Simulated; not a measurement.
# H₂Br+ (singlet): correlated methods under varied settings at distance Br1–H2 = 3.930 Å, part 2 of 2

Gaussian basis; the settings change from run to run. Earlier steps stand in the parts before.

### 7 BCCD(T)/def2-TZVP

Input file in.yaml:

```yaml
crystal:
  periodic: [false, false, false]
  atoms:
    - {symbol: Br, position_ang: [0.000000, -0.045732, 0.022075]}
    - {symbol: H, position_ang: [0.000000, 2.670772, -2.817908]}
    - {symbol: H, position_ang: [0.000000, 0.954643, 1.067922]}
basis:
  gaussian: {orbitals: def2-TZVP}
total_charge: 1
magnetization: {spin_polarized: false}
hamiltonian: {xc: {name: B3LYP}}
correlation: {method: bccd_t, electrons: outside_noble_gas}
scf: {lower_state_search: light}
output: {forces: true}
```

Started as:

```bash
$ dft run in.yaml --threads 1 --pin off --events-out ev --progress --plain --max-ram 2393MiB
```

Log:

```text
Functional definition: B3LYP
  name "B3LYP"
  cite "Stephens, Devlin, Chabalowski & Frisch, J. Phys. Chem. 98, 11623 (1994) doi:10.1021/j100096a001"
  cite "Becke, Phys. Rev. A 38, 3098 (1988) doi:10.1103/PhysRevA.38.3098"
  cite "Lee, Yang & Parr, Phys. Rev. B 37, 785 (1988) doi:10.1103/PhysRevB.37.785"
  cite "Vosko, Wilk & Nusair, Can. J. Phys. 58, 1200 (1980) doi:10.1139/p80-159"
  parameter a0 = 0.2
  parameter ax = 0.72
  parameter ac = 0.81
  exchange = (1 - a0 - ax)*slater_x + ax*b88_x + a0*exact_x
  correlation = (1 - ac)*vwn_rpa_c + ac*lyp_c
425 factors; integrals over basis functions are off by at most 7.8e-4 eV
mean field evaluation 1: about -70060.9229 eV, gradient 3.2e1 eV
mean field evaluation 2: about -70060.9386 eV, gradient 3.2e1 eV
mean field evaluation 4: about -70063.5179 eV, gradient 8.8e0 eV
mean field evaluation 8: about -70064.8341 eV, gradient 1.1e1 eV
mean field evaluation 16: about -70065.3913 eV, gradient 1.4e-2 eV
mean field evaluation 32: about -70054.4574 eV, gradient 1.1e-6 eV
mean field evaluation 64: about -70063.5108 eV, gradient 1.7e1 eV
mean field -70065.39125637 eV, -2574.8556366437 hartree, gradient 1.2e-6 eV, S^2 0.000000; 5 other end points of the search recorded, 0 dependent functions left out; unrestricted orbitals would lower it
unrestricted determinant -70017.86273669 eV, -2573.1089957613 hartree, S^2 1.0063
14 core orbitals not correlated: weight in the atoms' cores, before any rotation towards them, 1.000 or more for the frozen orbitals, at most 0.000 for the correlated occupied ones
reference -70014.74342304 eV, -2572.9943630991 hartree; 4, 4 occupied and 42, 42 virtual orbitals, 425 factors
second order -6.35628061 eV of doubles, -0.61953946 eV of singles
cycle   1  -5.77200161 eV  change   -7.5e-1 eV  update   1.0e-1
cycle   2  -6.15570234 eV  change   -3.8e-1 eV  update   5.3e-2
cycle   3  -6.20476785 eV  change   -4.9e-2 eV  update   4.7e-2
cycle   4  -6.52718797 eV  change   -3.2e-1 eV  update   4.0e-2
cycle   5  -6.71113166 eV  change   -1.8e-1 eV  update   2.8e-2
cycle   6  -6.79654000 eV  change   -8.5e-2 eV  update   1.2e-2
cycle   7  -6.83279445 eV  change   -3.6e-2 eV  update   7.1e-3
cycle   8  -6.80920983 eV  change    2.4e-2 eV  update   8.2e-3
cycle   9  -6.81666407 eV  change   -7.5e-3 eV  update   4.0e-3
cycle  10  -6.81674301 eV  change   -7.9e-5 eV  update   4.6e-4
cycle  11  -6.81620708 eV  change    5.4e-4 eV  update   2.7e-4
cycle  12  -6.81636471 eV  change   -1.6e-4 eV  update   1.4e-4
cycle  13  -6.81647463 eV  change   -1.1e-4 eV  update   9.4e-5
cycle  14  -6.81640457 eV  change    7.0e-5 eV  update   3.6e-5
cycle  15  -6.81640956 eV  change   -5.0e-6 eV  update   1.0e-5
cycle  16  -6.81641482 eV  change   -5.3e-6 eV  update   4.2e-6
cycle  17  -6.81641458 eV  change    2.4e-7 eV  update   2.3e-6
cycle  18  -6.81641065 eV  change    3.9e-6 eV  update   8.8e-7
cycle  19  -6.81641063 eV  change    1.9e-8 eV  update   3.6e-7
cycle  20  -6.81641024 eV  change    3.9e-7 eV  update   1.3e-7
cycle  21  -6.81641026 eV  change   -1.4e-8 eV  update   4.9e-8
cycle  22  -6.81640761 eV  change    2.6e-6 eV  update   4.4e-7
cycle  23  -6.81640532 eV  change    2.3e-6 eV  update   3.3e-7
cycle  24  -6.81640483 eV  change    5.0e-7 eV  update   6.9e-8
perturbative correction -0.55687031 eV, -0.0204646064 hartree
WARN: these amplitudes may be one of several solutions (largest doubles amplitude 0.57, level shift 6.70 eV)
the calculation of the forces begins
mean field evaluation 96: about -70014.7234 eV, gradient 2.7e1 eV
Total energy: -70022.11669817 eV, -2573.2653259625 hartree
Atom 0 at     0.000000    -0.045732     0.022075 Å, force    -0.000000    -0.186945    -0.229930 eV/Å
Atom 1 at     0.000000     2.670772    -2.817908 Å, force    -0.000000    -0.022228     0.030229 eV/Å
Atom 2 at     0.000000     0.954643     1.067922 Å, force     0.000000     0.209173     0.199701 eV/Å
Dipole moment:     0.000000    -0.063274     0.517760 e Å
```

Run time: 4.2 s. Hardware: 1 thread of AMD EPYC 9B14, shared host.

From the report: correlation -7.3733 eV; largest double amplitude 0.57. The report flags that the cluster equations may have other roots.

### 8 BCCD on RHF/def2-SVP

Input file in.yaml:

```yaml
crystal:
  periodic: [false, false, false]
  atoms:
    - {symbol: Br, position_ang: [0.000000, -0.045732, 0.022075]}
    - {symbol: H, position_ang: [0.000000, 2.670772, -2.817908]}
    - {symbol: H, position_ang: [0.000000, 0.954643, 1.067922]}
basis:
  gaussian: {orbitals: def2-SVP}
total_charge: 1
magnetization: {spin_polarized: false}
correlation: {method: bccd, electrons: valence, diis_vectors: 12}
```

The command is unchanged.

Log:

```text
Functional definition: HF
  name "HF"
  cite "Fock, Z. Phys. 61, 126 (1930) doi:10.1007/BF01340294"
  parent pbe
  exchange = exact_x
  correlation = 0
411 factors; integrals over basis functions are off by at most 1.1e-3 eV
mean field evaluation 1: about -70005.0775 eV, gradient 2.4e1 eV
mean field evaluation 2: about -70005.0811 eV, gradient 2.4e1 eV
mean field evaluation 4: about -70006.8098 eV, gradient 2.5e0 eV
mean field evaluation 8: about -70006.8713 eV, gradient 3.4e-2 eV
mean field evaluation 16: about -70006.8633 eV, gradient 1.0e0 eV
mean field -70006.87127956 eV, -2572.7050671621 hartree, gradient 6.1e-6 eV, S^2 0.000000; 2 other end points of the search recorded, 0 dependent functions left out; unrestricted orbitals would lower it
mean field evaluation 32: about -70007.0356 eV, gradient 2.0e1 eV
unrestricted determinant -70009.20771789 eV, -2572.7909296870 hartree, S^2 1.0040
9 core orbitals not correlated: weight in the atoms' cores, before any rotation towards them, 1.000 or more for the frozen orbitals, at most 0.000 for the correlated occupied ones
reference -70006.87127956 eV, -2572.7050671621 hartree; 9, 9 occupied and 24, 24 virtual orbitals, 411 factors
second order -7.20808439 eV of doubles, -0.00000000 eV of singles
cycle   1  -6.76055458 eV  change   -4.8e-2 eV  update   2.1e-1
cycle   2  -7.49566088 eV  change   -7.4e-1 eV  update   1.9e-1
cycle   3  -6.67305481 eV  change    8.2e-1 eV  update   2.8e-1
cycle   4  -7.68563950 eV  change    -1.0e0 eV  update   3.3e-1
cycle   5  -5.72938209 eV  change     2.0e0 eV  update   4.6e-1
cycle   6  -7.24709464 eV  change    -1.5e0 eV  update   5.7e-1
cycle   7  -4.76944259 eV  change     2.5e0 eV  update   6.3e-1
cycle   8  -6.48854419 eV  change    -1.7e0 eV  update   7.5e-1
cycle   9  -5.52816834 eV  change    9.6e-1 eV  update   6.5e-1
cycle  10  -6.51319469 eV  change   -9.9e-1 eV  update   6.8e-1
cycle  11  -6.09942826 eV  change    4.1e-1 eV  update   5.9e-1
cycle  12  -6.74108221 eV  change   -6.4e-1 eV  update   5.4e-1
cycle  13  -6.46853219 eV  change    2.7e-1 eV  update   4.6e-1
cycle  14  -7.05456538 eV  change   -5.9e-1 eV  update   3.3e-1
cycle  15  -6.64323575 eV  change    4.1e-1 eV  update   3.2e-1
cycle  16  -7.31365870 eV  change   -6.7e-1 eV  update   2.7e-1
cycle  17  -6.69148559 eV  change    6.2e-1 eV  update   3.0e-1
cycle  18  -7.53133279 eV  change   -8.4e-1 eV  update   2.7e-1
cycle  19  -6.61730538 eV  change    9.1e-1 eV  update   3.2e-1
cycle  20  -7.67463877 eV  change    -1.1e0 eV  update   3.1e-1
cycle  21  -6.45778577 eV  change     1.2e0 eV  update   3.6e-1
cycle  22  -7.73885677 eV  change    -1.3e0 eV  update   3.6e-1
cycle  23  -6.28020130 eV  change     1.5e0 eV  update   3.9e-1
cycle  24  -7.78489577 eV  change    -1.5e0 eV  update   3.4e-1
cycle  25  -6.97412248 eV  change    8.1e-1 eV  update   2.8e-1
cycle  26  -7.95979099 eV  change   -9.9e-1 eV  update   2.1e-1
cycle  27  -7.30808492 eV  change    6.5e-1 eV  update   1.9e-1
cycle  28  -8.03759550 eV  change   -7.3e-1 eV  update   1.5e-1
cycle  29  -7.54412151 eV  change    4.9e-1 eV  update   1.4e-1
cycle  30  -8.07618177 eV  change   -5.3e-1 eV  update   1.0e-1
cycle  31  -7.71588028 eV  change    3.6e-1 eV  update   9.8e-2
cycle  32  -8.09108982 eV  change   -3.8e-1 eV  update   7.1e-2
cycle  33  -7.83714927 eV  change    2.5e-1 eV  update   6.7e-2
cycle  34  -7.99684250 eV  change   -1.6e-1 eV  update   4.8e-2
cycle  35  -8.13663069 eV  change   -1.4e-1 eV  update   1.1e-2
cycle  36  -8.09859927 eV  change    3.8e-2 eV  update   5.5e-3
cycle  37  -8.08936718 eV  change    9.2e-3 eV  update   2.1e-3
cycle  38  -8.08125924 eV  change    8.1e-3 eV  update   1.3e-3
cycle  39  -8.07340399 eV  change    7.9e-3 eV  update   5.7e-4
cycle  40  -8.07363292 eV  change   -2.3e-4 eV  update   1.5e-4
cycle  41  -8.07473841 eV  change   -1.1e-3 eV  update   1.3e-4
cycle  42  -8.07492440 eV  change   -1.9e-4 eV  update   3.0e-5
cycle  43  -8.07493397 eV  change   -9.6e-6 eV  update   1.1e-5
cycle  44  -8.07503459 eV  change   -1.0e-4 eV  update   9.6e-6
cycle  45  -8.07503324 eV  change    1.4e-6 eV  update   8.7e-7
WARN: these amplitudes may be one of several solutions (largest doubles amplitude 0.63, level shift 4.71 eV)
Total energy: -70014.94631280 eV, -2573.0018191602 hartree
```

Wall time 1.1 s (1 thread of AMD EPYC 9B14, shared host).

From the report: correlation -8.0750 eV; largest double amplitude 0.63. The report flags that the cluster equations may have other roots.

### 9 FCI/STO-3G

Edit in.yaml of step 8 so:

```diff
@@ -7,5 +7,5 @@
 basis:
-  gaussian: {orbitals: def2-SVP}
+  gaussian: {orbitals: STO-3G}
 total_charge: 1
-magnetization: {spin_polarized: false}
-correlation: {method: bccd, electrons: valence, diis_vectors: 12}
+correlation: {method: fci, electrons: all}
+scf: {lower_state_search: off}
```

Same command.

Log:

```text
Functional definition: HF
  name "HF"
  cite "Fock, Z. Phys. 61, 126 (1930) doi:10.1007/BF01340294"
  parent pbe
  exchange = exact_x
  correlation = 0
these checks for a lower state are left out or cut short: stability, starts, cluster_reference, orbital_swaps, neighbouring_geometries, increment
218 factors; integrals over basis functions are off by at most 4.1e-8 eV
mean field evaluation 1: about -69258.2940 eV, gradient 1.3e1 eV
mean field evaluation 2: about -69258.2947 eV, gradient 1.3e1 eV
mean field evaluation 4: about -69258.9958 eV, gradient 6.9e0 eV
mean field evaluation 8: about -69259.2109 eV, gradient 2.6e0 eV
mean field evaluation 16: about -69259.5055 eV, gradient 6.5e0 eV
mean field -69259.86364080 eV, -2545.2530427777 hartree, gradient 3.1e-6 eV, S^2 0.000000; 0 other end points of the search recorded, 0 dependent functions left out
reference -69259.86364080 eV, -2545.2530427777 hartree; 18, 18 occupied and 2, 2 virtual orbitals, 218 factors
state -69263.65610523 eV, -2545.3924132750 hartree
Total energy: -69263.65610523 eV, -2545.3924132750 hartree
Checks for a lower state left out: stability, starts, cluster_reference, orbital_swaps, neighbouring_geometries, increment
```

Run time: 0.27 s. Hardware: 1 thread of AMD EPYC 9B14, shared host.

From the report: 18,850 determinants, symmetry A'.

### 10 CISD/def2-SVP

Edit in.yaml of step 9 so:

```diff
@@ -7,5 +7,5 @@
 basis:
-  gaussian: {orbitals: STO-3G}
+  gaussian: {orbitals: def2-SVP}
 total_charge: 1
-correlation: {method: fci, electrons: all}
-scf: {lower_state_search: off}
+correlation: {active_space: {ras: {orbitals: [4, 0, 24], electrons: 8, max_holes: 2, max_particles: 2}, fixed_orbitals: true}}
+output: {forces: true}
```

Launched as before.

Log:

```text
Functional definition: HF
  name "HF"
  cite "Fock, Z. Phys. 61, 126 (1930) doi:10.1007/BF01340294"
  parent pbe
  exchange = exact_x
  correlation = 0
411 factors; integrals over basis functions are off by at most 1.1e-3 eV
mean field evaluation 1: about -70005.0775 eV, gradient 2.4e1 eV
mean field evaluation 2: about -70005.0811 eV, gradient 2.4e1 eV
mean field evaluation 4: about -70006.8098 eV, gradient 2.5e0 eV
mean field evaluation 8: about -70006.8713 eV, gradient 3.4e-2 eV
mean field evaluation 16: about -70006.8472 eV, gradient 1.1e0 eV
mean field -70006.87127956 eV, -2572.7050671621 hartree, gradient 6.1e-6 eV, S^2 0.000000; 2 other end points of the search recorded, 0 dependent functions left out
reference -70006.87127956 eV, -2572.7050671621 hartree; 18, 18 occupied and 24, 24 virtual orbitals, 411 factors
state -70011.24564738 eV, -2572.8658222143 hartree
the calculation of the forces begins
Total energy: -70011.24564738 eV, -2572.8658222143 hartree
Atom 0 at     0.000000    -0.045732     0.022075 Å, force    -0.000000     0.641213    -0.208184 eV/Å
Atom 1 at     0.000000     2.670772    -2.817908 Å, force    -0.000000    -0.413322     0.423760 eV/Å
Atom 2 at     0.000000     0.954643     1.067922 Å, force     0.000000    -0.227891    -0.215576 eV/Å
Dipole moment:     0.000000     0.936335    -0.545964 e Å
```

Wall time 0.6 s (1 thread of AMD EPYC 9B14, shared host).

From the report: 6,581 determinants.

### 11 All runs side by side

Where basis and cores are those of an earlier FCI/6-31G run (-70008.6569 eV), and the records show the same count of frozen orbitals and kind of state, the miss against it is given; a blank cell means that this couldn't be shown. † marks a result that the program doubts.

| level | correlated | functions | energy (eV) | from FCI (meV) | time |
| --- | --- | --- | --- | --- | --- |
| CCSD on RHF/6-31G † | all | 33 | -70013.1191 |  | 1.3 s |
| MP2 on UHF/def2-TZVP | valence | 60 | -70024.5809 |  | 1.9 s |
| CASSCF(6,7)/6-31G (mean of several states) |  | 33 | -70007.3310 |  | 2.6 s |
| CCSDT on UHF/6-31G † | outside noble gas | 33 | -70008.6551 | 1.7 | 3.5 s |
| NEVPT2(6,7)/6-31G* | valence | 39 | -70015.9669 |  | 6 s |
| BCCD(T)/def2-TZVP (on B3LYP orbitals) † | outside noble gas | 60 | -70022.1167 |  | 4.2 s |
| BCCD on RHF/def2-SVP † | valence | 42 | -70014.9463 |  | 1.1 s |
| FCI/STO-3G | all | 20 | -69263.6561 |  | 0.27 s |
| CISD/def2-SVP | outside noble gas | 42 | -70011.2456 |  | 0.6 s |

### 12 What came out

The summary covers parts 1 to 2.

| quantity | value |
| --- | --- |
| runs | 9 |
| quickest | FCI/STO-3G, 0.27 s |
| slowest | NEVPT2(6,7)/6-31G*, 6 s |

What this shows: Total energies in different bases, with other cores or another treatment of relativity can't be set against each other. «valence» and «outside noble gas» are the program's key words; the logs give how many orbitals each freezes, and for Ga to Kr the 3d shell needn't follow the word's plain sense. NEVPT2(6,7)/6-31G* took 22 times as long as FCI/STO-3G; the jobs differ in more than the method.
